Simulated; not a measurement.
# CH6AlNO: single points with varied inputs

How do the results and run time of CH6AlNO respond when the settings are drawn wide?

The runs use an electronic-structure code, Gaussian basis; the settings change from run to run.

## 1. The geometry

An earlier PBE0-D4 in a triple-zeta def2 set relaxation fixed the geometry.

10 atoms, charge 0, spin multiplicity 1.

Atoms are counted from 1 here; the program's logs count them from 0.

Bond lengths: N1–C2 1.508 Å, N1–Al4 2.060 Å, N1–H5 1.012 Å, N1–H6 1.012 Å, C2–O3 1.369 Å, C2–H7 1.099 Å, C2–H8 1.099 Å, O3–Al4 1.779 Å, Al4–H9 1.592 Å, Al4–H10 1.593 Å. Angles: C2–N1–Al4 83.2°, C2–N1–H5 113.2°, C2–N1–H6 113.4°, Al4–N1–H5 117.9°, Al4–N1–H6 118.6°, H5–N1–H6 108.6°, N1–C2–O3 105.2°, N1–C2–H7 108.4°, N1–C2–H8 108.6°, O3–C2–H7 113.0°, O3–C2–H8 112.9°, H7–C2–H8 108.5°, C2–O3–Al4 98.8°, N1–Al4–O3 72.7°, N1–Al4–H9 109.1°, N1–Al4–H10 108.8°, O3–Al4–H9 117.4°, O3–Al4–H10 117.3° and more.

Geometry (Å):

```xyz
10
charge 0, multiplicity 1
N    -0.7559    0.2924    0.3557
C     0.6499    0.8356    0.4044
O     1.3972   -0.0330   -0.3453
Al    0.1148   -1.1845   -0.7860
H    -1.4098    0.9186   -0.0976
H    -1.1232    0.0473    1.2667
H     0.9683    0.8793    1.4551
H     0.6461    1.8568   -0.0006
H    -0.4612   -1.1061   -2.2685
H     0.0568   -2.5575    0.0191
```

## 2. r2SCANh/ANO-RCC-VTZP

Set apart from the defaults: atoms shaken by 0.15 Å, finite nuclei, D3(BJ) dispersion, relativity set to none.

File in.yaml:

```yaml
crystal:
  periodic: [false, false, false]
  atoms:
    - {symbol: N, position_ang: [-0.909484, 0.589656, 0.432107]}
    - {symbol: C, position_ang: [0.358165, 0.841632, 0.465083]}
    - {symbol: O, position_ang: [1.210135, -0.276667, -0.718695]}
    - {symbol: Al, position_ang: [0.174656, -1.168439, -0.601985]}
    - {symbol: H, position_ang: [-1.209541, 1.284968, -0.069025]}
    - {symbol: H, position_ang: [-1.077227, 0.268455, 1.417090]}
    - {symbol: H, position_ang: [0.671693, 0.954900, 1.193705]}
    - {symbol: H, position_ang: [0.728507, 2.038375, 0.012295]}
    - {symbol: H, position_ang: [-0.488551, -1.129328, -2.091877]}
    - {symbol: H, position_ang: [0.168367, -2.625002, -0.072708]}
basis:
  gaussian: {orbitals: ANO-RCC-VTZP, nuclear_model: gaussian}
hamiltonian: {xc: {name: r2SCANh}, dispersion: d3bj, pseudopotentials: {relativity: none}}
output: {forces: true}
```

On the command line:

```console
dft run in.yaml --threads 2 --pin off --events-out ev --progress --plain --max-ram 4352MiB
```

The program printed, shortened:

```text
Warning: the engine holds no damping parameters fitted to this dispersion correction and functional, so the run takes those fitted to r2scanh beside the three-body term, which d3bj leaves out (hamiltonian.dispersion, under Limitations)
Functional definition: r2SCANh
  name "r2SCANh"
  cite "Bursch, Neugebauer, Ehlert & Grimme, J. Chem. Phys. 156, 134105 (2022) doi:10.1063/5.0086040"
  cite "Furness, Kaplan, Ning, Perdew & Sun, J. Phys. Chem. Lett. 11, 8208 (2020) doi:10.1021/acs.jpclett.0c02405"
  cite "Furness, Kaplan, Ning, Perdew & Sun, J. Phys. Chem. Lett. 11, 9248 (2020) doi:10.1021/acs.jpclett.0c03077"
  parent r2scan
[...]
1377 factors; their error is unknown
[...]
mean field -11255.97579318 eV, -413.6494808248 hartree, gradient 1.3e-5 eV, S^2 0.000000; 0 other end points of the search recorded, 0 dependent functions left out
[...]
reference -11255.97581675 eV, -413.6494816911 hartree; 20, 20 occupied and 188, 188 virtual orbitals, 1377 factors
WARN: the results are in doubt because the basis set is contracted for relativity, which is off
Total energy: -11256.02665372 eV, -413.6513499152 hartree
Atom 0 at    -0.909484     0.589656     0.432107 Å, force    -0.767963    -6.441311     4.615866 eV/Å
Atom 1 at     0.358165     0.841632     0.465083 Å, force    -0.374233     2.136253   -24.189255 eV/Å
Atom 2 at     1.210135    -0.276667    -0.718695 Å, force    16.588619    17.872851     2.340290 eV/Å
Atom 3 at     0.174656    -1.168439    -0.601985 Å, force   -17.349694   -15.474542    -1.571181 eV/Å
Atom 4 at    -1.209541     1.284968    -0.069025 Å, force    -4.619724     4.046301    -2.852869 eV/Å
Atom 5 at    -1.077227     0.268455     1.417090 Å, force    -1.907802     1.099748    -1.711122 eV/Å
Atom 6 at     0.671693     0.954900     1.193705 Å, force    10.589300     1.127730    21.481545 eV/Å
Atom 7 at     0.728507     2.038375     0.012295 Å, force    -1.196469    -3.752075     0.509263 eV/Å
Atom 8 at    -0.488551    -1.129328    -2.091877 Å, force    -0.747529    -0.236862     0.281653 eV/Å
Atom 9 at     0.168367    -2.625002    -0.072708 Å, force    -0.214505    -0.378094     1.095810 eV/Å
Dipole moment:    -0.501770     1.010655     1.128218 e Å
In doubt: the basis set is contracted for relativity, which is off
```

It took 14 s on 2 threads of Arm Neoverse V2, shared host; peak memory 0.65 GiB.

Largest force 24.497 eV/Å, dipole 7.66 D. The log holds a warning on this run.

## 3. wB97X/cc-pVTZ-DK

Set apart from the defaults: density fitting with def2-universal-jkfit, the search for lower states set to full.

File in.yaml:

```yaml
crystal:
  periodic: [false, false, false]
  atoms:
    - {symbol: N, position_ang: [-0.755942, 0.292375, 0.355702]}
    - {symbol: C, position_ang: [0.649934, 0.835599, 0.404368]}
    - {symbol: O, position_ang: [1.397241, -0.032953, -0.345322]}
    - {symbol: Al, position_ang: [0.114822, -1.184482, -0.786018]}
    - {symbol: H, position_ang: [-1.409751, 0.918552, -0.097570]}
    - {symbol: H, position_ang: [-1.123184, 0.047278, 1.266713]}
    - {symbol: H, position_ang: [0.968295, 0.879314, 1.455118]}
    - {symbol: H, position_ang: [0.646085, 1.856774, -0.000650]}
    - {symbol: H, position_ang: [-0.461185, -1.106062, -2.268518]}
    - {symbol: H, position_ang: [0.056787, -2.557496, 0.019076]}
basis:
  gaussian: {orbitals: cc-pVTZ-DK, fitting: {mean_field: def2-universal-jkfit}}
hamiltonian: {xc: {name: wB97X}}
scf: {lower_state_search: full}
```

Launched as before.

The program printed, shortened:

```text
Functional definition: wB97X
  name "wB97X"
  cite "Chai & Head-Gordon, J. Chem. Phys. 128, 084106 (2008) doi:10.1063/1.2834918"
  cite "Becke, J. Chem. Phys. 107, 8554 (1997) doi:10.1063/1.475007"
[...]
  # The coefficients of nought are those of the uniform gas.
[...]
      + exact_x_lr(omega)
[...]
      + integral(e_c_pw_opposite_spin*poly(b97_u_opposite, 1, cos1, cos2, cos3, cos4))
465 factors; integrals over basis functions are off by at most 1.1e0 eV
465 factors; integrals over basis functions are off by at most 4.2e-6 eV
[...]
mean field -11285.33160226 eV, -414.7282869106 hartree, gradient 2.3e-5 eV, S^2 0.000000; 0 other end points of the search recorded, 0 dependent functions left out
reference -11285.33156346 eV, -414.7282854847 hartree; 20, 20 occupied and 188, 188 virtual orbitals, 465 factors
Total energy: -11285.33156346 eV, -414.7282854847 hartree
Relativity: scalar
```

It took 7 s on 2 threads of Arm Neoverse V2, shared host.

## 4. SPW92/cc-pVTZ-DK

This run has charge -1, multiplicity 2, restricted open-shell orbitals, atoms shaken by 0.08 Å.

File in.yaml:

```yaml
crystal:
  periodic: [false, false, false]
  atoms:
    - {symbol: N, position_ang: [-0.789155, 0.129378, 0.273315]}
    - {symbol: C, position_ang: [0.762749, 0.910672, 0.419163]}
    - {symbol: O, position_ang: [1.450872, -0.091945, -0.400017]}
    - {symbol: Al, position_ang: [0.104785, -1.093283, -0.585268]}
    - {symbol: H, position_ang: [-1.328335, 0.866705, -0.067619]}
    - {symbol: H, position_ang: [-1.146326, 0.014452, 1.177201]}
    - {symbol: H, position_ang: [0.876481, 0.974524, 1.444665]}
    - {symbol: H, position_ang: [0.542244, 1.821194, 0.071446]}
    - {symbol: H, position_ang: [-0.451284, -1.095093, -2.380128]}
    - {symbol: H, position_ang: [0.140695, -2.488321, -0.028545]}
basis:
  gaussian: {orbitals: cc-pVTZ-DK}
total_charge: -1
magnetization: {spin_polarized: false, initial_magnetization: 1}
hamiltonian: {xc: {name: SPW92}}
output: {forces: true}
```

The command is unchanged.

The program printed, shortened:

```text
Functional definition: SPW92
  name "SPW92"
  cite "Dirac, Proc. Camb. Phil. Soc. 26, 376 (1930) doi:10.1017/S0305004100016108"
  cite "Slater, Phys. Rev. 81, 385 (1951) doi:10.1103/PhysRev.81.385"
  cite "Perdew & Wang, Phys. Rev. B 45, 13244 (1992) doi:10.1103/PhysRevB.45.13244"
[...]
1140 factors; their error is unknown
[...]
mean field -11217.06275339 eV, -412.2194529889 hartree, gradient 4.4e-5 eV, S^2 0.750000; 5 other end points of the search recorded, 0 dependent functions left out
[...]
reference -11217.06279803 eV, -412.2194546293 hartree; 21, 20 occupied and 187, 188 virtual orbitals, 1140 factors
Total energy: -11217.06279803 eV, -412.2194546293 hartree
Relativity: scalar
Atom 0 at    -0.789155     0.129378     0.273315 Å, force     0.598055     1.459552     0.993272 eV/Å
Atom 1 at     0.762749     0.910672     0.419163 Å, force     0.723407    -5.224481    -1.826491 eV/Å
Atom 2 at     1.450872    -0.091945    -0.400017 Å, force     1.264922     3.224051     1.878485 eV/Å
Atom 3 at     0.104785    -1.093283    -0.585268 Å, force    -0.791488    -2.482124    -4.625512 eV/Å
Atom 4 at    -1.328335     0.866705    -0.067619 Å, force    -1.734262     1.761429    -1.471236 eV/Å
Atom 5 at    -1.146326     0.014452     1.177201 Å, force    -0.860082    -0.612657     2.524020 eV/Å
Atom 6 at     0.876481     0.974524     1.444665 Å, force     0.858743    -0.435347     2.731490 eV/Å
Atom 7 at     0.542244     1.821194     0.071446 Å, force    -0.532575     3.912523    -2.255516 eV/Å
Atom 8 at    -0.451284    -1.095093    -2.380128 Å, force     0.381979    -0.056284     1.292124 eV/Å
Atom 9 at     0.140695    -2.488321    -0.028545 Å, force     0.091299    -1.546662     0.759364 eV/Å
Dipole moment:     0.144502     0.757440     0.678780 e Å
```

Wall time 6 s (2 threads of Arm Neoverse V2, shared host).

Largest force 5.582 eV/Å.

## 5. B97/aug-cc-pVDZ

Set apart from the defaults: high accuracy.

File in.yaml:

```yaml
crystal:
  periodic: [false, false, false]
  atoms:
    - {symbol: N, position_ang: [-0.755942, 0.292375, 0.355702]}
    - {symbol: C, position_ang: [0.649934, 0.835599, 0.404368]}
    - {symbol: O, position_ang: [1.397241, -0.032953, -0.345322]}
    - {symbol: Al, position_ang: [0.114822, -1.184482, -0.786018]}
    - {symbol: H, position_ang: [-1.409751, 0.918552, -0.097570]}
    - {symbol: H, position_ang: [-1.123184, 0.047278, 1.266713]}
    - {symbol: H, position_ang: [0.968295, 0.879314, 1.455118]}
    - {symbol: H, position_ang: [0.646085, 1.856774, -0.000650]}
    - {symbol: H, position_ang: [-0.461185, -1.106062, -2.268518]}
    - {symbol: H, position_ang: [0.056787, -2.557496, 0.019076]}
basis:
  gaussian: {orbitals: aug-cc-pVDZ}
hamiltonian: {xc: {name: B97}}
accuracy: high
```

The command is unchanged.

The program printed, shortened:

```text
Functional definition: B97
  name "B97"
  cite "Becke, J. Chem. Phys. 107, 8554 (1997) doi:10.1063/1.475007"
[...]
      + integral(e_c_pw_opposite_spin*poly(b97_u_opposite, cos0, cos1, cos2))
3013 factors; integrals over basis functions are off by at most 3.6e-9 eV
[...]
mean field -11268.01681575 eV, -414.0919802426 hartree, gradient 6.7e-8 eV, S^2 0.000000; 0 other end points of the search recorded, 0 dependent functions left out
reference -11268.01682401 eV, -414.0919805462 hartree; 20, 20 occupied and 130, 130 virtual orbitals, 3013 factors
Total energy: -11268.01682401 eV, -414.0919805462 hartree
```

It took 26 s on 2 threads of Arm Neoverse V2, shared host; peak memory 0.95 GiB.

## 6. PBEsol/6-31G

Set apart from the defaults: charge +1, multiplicity 2, the search for lower states set to off.

in.yaml, as its differences from that of step 5:

```diff
@@ -14,4 +14,7 @@
 basis:
-  gaussian: {orbitals: aug-cc-pVDZ}
-hamiltonian: {xc: {name: B97}}
-accuracy: high
+  gaussian: {orbitals: 6-31G}
+total_charge: 1
+magnetization: {spin_polarized: true, initial_magnetization: 1}
+hamiltonian: {xc: {name: PBEsol}}
+scf: {lower_state_search: off}
+output: {forces: true}
```

Launched as before.

The program printed, shortened:

```text
Functional definition: PBEsol
  name "PBEsol"
  cite "Perdew et al., Phys. Rev. Lett. 100, 136406 (2008) doi:10.1103/PhysRevLett.100.136406"
  cite "Perdew, Burke & Ernzerhof, Phys. Rev. Lett. 77, 3865 (1996) doi:10.1103/PhysRevLett.77.3865"
  parent pbesol
[...]
664 factors; integrals over basis functions are off by at most 1.8e-4 eV
[...]
mean field -11218.57438862 eV, -412.2750045590 hartree, gradient 6.4e-6 eV, S^2 0.754122; 0 other end points of the search recorded, 0 dependent functions left out
[...]
reference -11218.57442957 eV, -412.2750060640 hartree; 20, 19 occupied and 32, 33 virtual orbitals, 664 factors
Total energy: -11218.57442957 eV, -412.2750060640 hartree
Atom 0 at    -0.755942     0.292375     0.355702 Å, force     0.814272    -0.233930    -0.308710 eV/Å
Atom 1 at     0.649934     0.835599     0.404368 Å, force    -1.330743     1.280009     1.107447 eV/Å
Atom 2 at     1.397241    -0.032953    -0.345322 Å, force     2.190276     0.180382    -0.365668 eV/Å
Atom 3 at     0.114822    -1.184482    -0.786018 Å, force    -1.569176    -1.211980    -0.457762 eV/Å
Atom 4 at    -1.409751     0.918552    -0.097570 Å, force    -0.663978     0.433359    -0.491231 eV/Å
Atom 5 at    -1.123184     0.047278     1.266713 Å, force    -0.397921    -0.368135     0.752693 eV/Å
Atom 6 at     0.968295     0.879314     1.455118 Å, force     0.508566     0.122225     0.268272 eV/Å
Atom 7 at     0.646085     1.856774    -0.000650 Å, force     0.409225     0.391362    -0.128395 eV/Å
Atom 8 at    -0.461185    -1.106062    -2.268518 Å, force    -0.077477    -0.030488    -0.607924 eV/Å
Atom 9 at     0.056787    -2.557496     0.019076 Å, force     0.116954    -0.562804     0.231277 eV/Å
Dipole moment:    -0.653327     0.260414     0.323537 e Å
Checks for a lower state left out: stability, starts, cluster_reference, orbital_swaps, neighbouring_geometries, increment
```

It took 1.1 s on 2 threads of Arm Neoverse V2, shared host.

Largest force 2.228 eV/Å, ⟨S²⟩ 0.754.

## 7. r2SCAN50/cc-pVTZ

This run has multiplicity 3, a grid of angular degree 23, D3(BJ) dispersion, the search for lower states set to full.

in.yaml, as its differences from that of step 6:

```diff
@@ -14,7 +14,6 @@
 basis:
-  gaussian: {orbitals: 6-31G}
-total_charge: 1
-magnetization: {spin_polarized: true, initial_magnetization: 1}
-hamiltonian: {xc: {name: PBEsol}}
-scf: {lower_state_search: off}
+  gaussian: {orbitals: cc-pVTZ, final_grid: {core_spheres: 8, valence_spheres: 7, degree: 23}}
+magnetization: {spin_polarized: true, initial_magnetization: 2}
+hamiltonian: {xc: {name: r2SCAN50}, dispersion: d3bj}
+scf: {lower_state_search: full}
 output: {forces: true}
```

The command is unchanged.

The program printed, shortened:

```text
Warning: the engine holds no damping parameters fitted to this dispersion correction and functional, so the run takes those fitted to r2scan50 beside the three-body term, which d3bj leaves out (hamiltonian.dispersion, under Limitations)
Functional definition: r2SCAN50
  name "r2SCAN50"
  cite "Bursch, Neugebauer, Ehlert & Grimme, J. Chem. Phys. 156, 134105 (2022) doi:10.1063/5.0086040"
  cite "Furness, Kaplan, Ning, Perdew & Sun, J. Phys. Chem. Lett. 11, 8208 (2020) doi:10.1021/acs.jpclett.0c02405"
  cite "Furness, Kaplan, Ning, Perdew & Sun, J. Phys. Chem. Lett. 11, 9248 (2020) doi:10.1021/acs.jpclett.0c03077"
  parent r2scan
[...]
1265 factors; their error is unknown
[...]
mean field -11261.44464253 eV, -413.8504573317 hartree, gradient 4.5e-6 eV, S^2 2.026138; 12 other end points of the search recorded, 0 dependent functions left out
[...]
reference -11261.44465339 eV, -413.8504577307 hartree; 21, 19 occupied and 187, 189 virtual orbitals, 1265 factors
Total energy: -11261.50608173 eV, -413.8527151807 hartree
Atom 0 at    -0.755942     0.292375     0.355702 Å, force     0.794428     0.583447     0.216216 eV/Å
Atom 1 at     0.649934     0.835599     0.404368 Å, force    -0.653141     0.509054     0.453557 eV/Å
Atom 2 at     1.397241    -0.032953    -0.345322 Å, force    -0.677039     0.321591     0.406429 eV/Å
Atom 3 at     0.114822    -1.184482    -0.786018 Å, force     0.793249     0.228671    -0.083845 eV/Å
Atom 4 at    -1.409751     0.918552    -0.097570 Å, force     0.209185    -0.309311     0.131348 eV/Å
Atom 5 at    -1.123184     0.047278     1.266713 Å, force     0.102962     0.020341    -0.389703 eV/Å
Atom 6 at     0.968295     0.879314     1.455118 Å, force     0.034683    -0.048798    -0.456168 eV/Å
Atom 7 at     0.646085     1.856774    -0.000650 Å, force     0.146346    -0.416873     0.097671 eV/Å
Atom 8 at    -0.461185    -1.106062    -2.268518 Å, force    -0.451157    -0.235356    -0.511008 eV/Å
Atom 9 at     0.056787    -2.557496     0.019076 Å, force    -0.299515    -0.652767     0.135501 eV/Å
Dipole moment:    -0.562732     0.777201     0.633801 e Å
```

Wall time 66 s (2 threads of Arm Neoverse V2, shared host); peak memory 0.91 GiB.

Largest force 1.009 eV/Å, dipole 5.52 D, ⟨S²⟩ 2.026.

## 8. BHLYP/def2-mTZVPP

This run has unrestricted orbitals, a grid of angular degree 11.

in.yaml, as its differences from that of step 7:

```diff
@@ -14,6 +14,4 @@
 basis:
-  gaussian: {orbitals: cc-pVTZ, final_grid: {core_spheres: 8, valence_spheres: 7, degree: 23}}
-magnetization: {spin_polarized: true, initial_magnetization: 2}
-hamiltonian: {xc: {name: r2SCAN50}, dispersion: d3bj}
-scf: {lower_state_search: full}
-output: {forces: true}
+  gaussian: {orbitals: def2-mTZVPP, final_grid: {core_spheres: 5, valence_spheres: 4, degree: 11}}
+magnetization: {spin_polarized: true, initial_magnetization: 0}
+hamiltonian: {xc: {name: BHLYP}}
```

Same command.

The program printed:

```text
Functional definition: BHLYP
  name "BHLYP"
  cite "Becke, J. Chem. Phys. 98, 1372 (1993) doi:10.1063/1.464304"
  cite "Becke, Phys. Rev. A 38, 3098 (1988) doi:10.1103/PhysRevA.38.3098"
  cite "Lee, Yang & Parr, Phys. Rev. B 37, 785 (1988) doi:10.1103/PhysRevB.37.785"
  parameter a = 0.5
  exchange = (1 - a)*b88_x + a*exact_x
  correlation = lyp_c
1209 factors; their error is unknown
mean field evaluation 1: about -11263.6072 eV, gradient 3.9e1 eV
mean field evaluation 2: about -11261.8187 eV, gradient 4.6e1 eV
mean field evaluation 4: about -11269.0692 eV, gradient 2.2e0 eV
mean field evaluation 8: about -11269.0872 eV, gradient 8.0e-2 eV
mean field evaluation 16: about -11269.2132 eV, gradient 1.0e-5 eV
mean field -11269.21317182 eV, -414.1359455173 hartree, gradient 1.1e-5 eV, S^2 0.000000; 0 other end points of the search recorded, 0 dependent functions left out
reference -11269.21339503 eV, -414.1359537203 hartree; 20, 20 occupied and 99, 99 virtual orbitals, 1209 factors
Total energy: -11269.21339503 eV, -414.1359537203 hartree
```

It took 1.7 s on 2 threads of Arm Neoverse V2, shared host.

⟨S²⟩ 0.000.

## 9. PBE/aug-pcseg-2

in.yaml, as its differences from that of step 8:

```diff
@@ -14,4 +14,3 @@
 basis:
-  gaussian: {orbitals: def2-mTZVPP, final_grid: {core_spheres: 5, valence_spheres: 4, degree: 11}}
-magnetization: {spin_polarized: true, initial_magnetization: 0}
-hamiltonian: {xc: {name: BHLYP}}
+  gaussian: {orbitals: aug-pcseg-2}
+hamiltonian: {xc: {name: PBE}}
```

Same command.

The program printed:

```text
Functional definition: PBE
  name "PBE"
  cite "Perdew, Burke & Ernzerhof, Phys. Rev. Lett. 77, 3865 (1996) doi:10.1103/PhysRevLett.77.3865"
  parent pbe
  parameter kappa = 0.804
  parameter beta = 0.06672455060314922
  exchange = pbe_x(kappa = kappa, mu = beta*pi^2/3)
  correlation = pbe_c(beta = beta)
1265 factors; their error is unknown
mean field evaluation 1: about -11250.0306 eV, gradient 8.1e1 eV
mean field evaluation 2: about -11103.0509 eV, gradient 2.2e2 eV
mean field evaluation 4: about -11262.2361 eV, gradient 2.2e1 eV
mean field evaluation 8: about -11263.0591 eV, gradient 1.6e-1 eV
mean field evaluation 16: about -11263.0146 eV, gradient 3.5e-4 eV
mean field -11263.01460412 eV, -413.9081523558 hartree, gradient 5.5e-5 eV, S^2 0.000000; 0 other end points of the search recorded, 0 dependent functions left out
reference -11263.01467290 eV, -413.9081548836 hartree; 20, 20 occupied and 306, 306 virtual orbitals, 1265 factors
Total energy: -11263.01467290 eV, -413.9081548836 hartree
```

Wall time 6 s (2 threads of Arm Neoverse V2, shared host); peak memory 0.47 GiB.

## 10. BLYP/def2-TZVPP

Options: D3(BJ) dispersion.

in.yaml, as its differences from that of step 9:

```diff
@@ -14,3 +14,3 @@
 basis:
-  gaussian: {orbitals: aug-pcseg-2}
-hamiltonian: {xc: {name: PBE}}
+  gaussian: {orbitals: def2-TZVPP}
+hamiltonian: {xc: {name: BLYP}, dispersion: d3bj}
```

Launched as before.

The program printed:

```text
Functional definition: BLYP
  name "BLYP"
  cite "Becke, Phys. Rev. A 38, 3098 (1988) doi:10.1103/PhysRevA.38.3098"
  cite "Lee, Yang & Parr, Phys. Rev. B 37, 785 (1988) doi:10.1103/PhysRevB.37.785"
  parameter beta = 0.0042
  parameter a = 0.04918
  parameter b = 0.132
  parameter c = 0.2533
  parameter d = 0.349
  exchange = b88_x(beta = beta)
  correlation = lyp_c(a = a, b = b, c = c, d = d)
1109 factors; their error is unknown
mean field evaluation 1: about -11257.7916 eV, gradient 8.3e1 eV
mean field evaluation 2: about -11177.0192 eV, gradient 2.0e2 eV
mean field evaluation 4: about -11269.8337 eV, gradient 2.3e1 eV
mean field evaluation 8: about -11270.7261 eV, gradient 1.4e-1 eV
mean field evaluation 16: about -11270.7099 eV, gradient 3.2e-4 eV
mean field -11270.70988947 eV, -414.1909488763 hartree, gradient 6.4e-5 eV, S^2 0.000000; 0 other end points of the search recorded, 0 dependent functions left out
reference -11270.71027167 eV, -414.1909629220 hartree; 20, 20 occupied and 199, 199 virtual orbitals, 1109 factors
Total energy: -11271.09727901 eV, -414.2051851795 hartree
```

It took 2.4 s on 2 threads of Arm Neoverse V2, shared host.

## 11. All runs side by side

```tsv
level	charge	multiplicity	geometry	functions	energy (eV)	time
r2SCANh/ANO-RCC-VTZP	0	1	shaken	208	-11256.027	14 s
wB97X/cc-pVTZ-DK	0	1	relaxed	208	-11285.332	7 s
SPW92/cc-pVTZ-DK	-1	2	shaken	208	-11217.063	6 s
B97/aug-cc-pVDZ	0	1	relaxed	150	-11268.017	26 s
PBEsol/6-31G	1	2	relaxed	52	-11218.574	1.1 s
r2SCAN50/cc-pVTZ	0	3	relaxed	208	-11261.506	66 s
BHLYP/def2-mTZVPP	0	1	relaxed	119	-11269.213	1.7 s
PBE/aug-pcseg-2	0	1	relaxed	326	-11263.015	6 s
BLYP/def2-TZVPP	0	1	relaxed	219	-11271.097	2.4 s
```

## 12. What came out

| quantity | value |
| --- | --- |
| runs | 9 |
| quickest | PBEsol/6-31G, 1.1 s |
| slowest | r2SCAN50/cc-pVTZ, 66 s |
| spread of total energies, same state and geometry | 22.3 eV |

In words: Run time spans a factor of 62, from PBEsol/6-31G to r2SCAN50/cc-pVTZ. The jobs differ in tasks and options as well as level. The totals spread over 22 eV; they can't be compared across methods or bases. Some of these runs are scalar-relativistic and others not, which shifts the totals of all-electron atoms past neon by eV; core potentials, where a basis has them, take the core out of the total altogether.
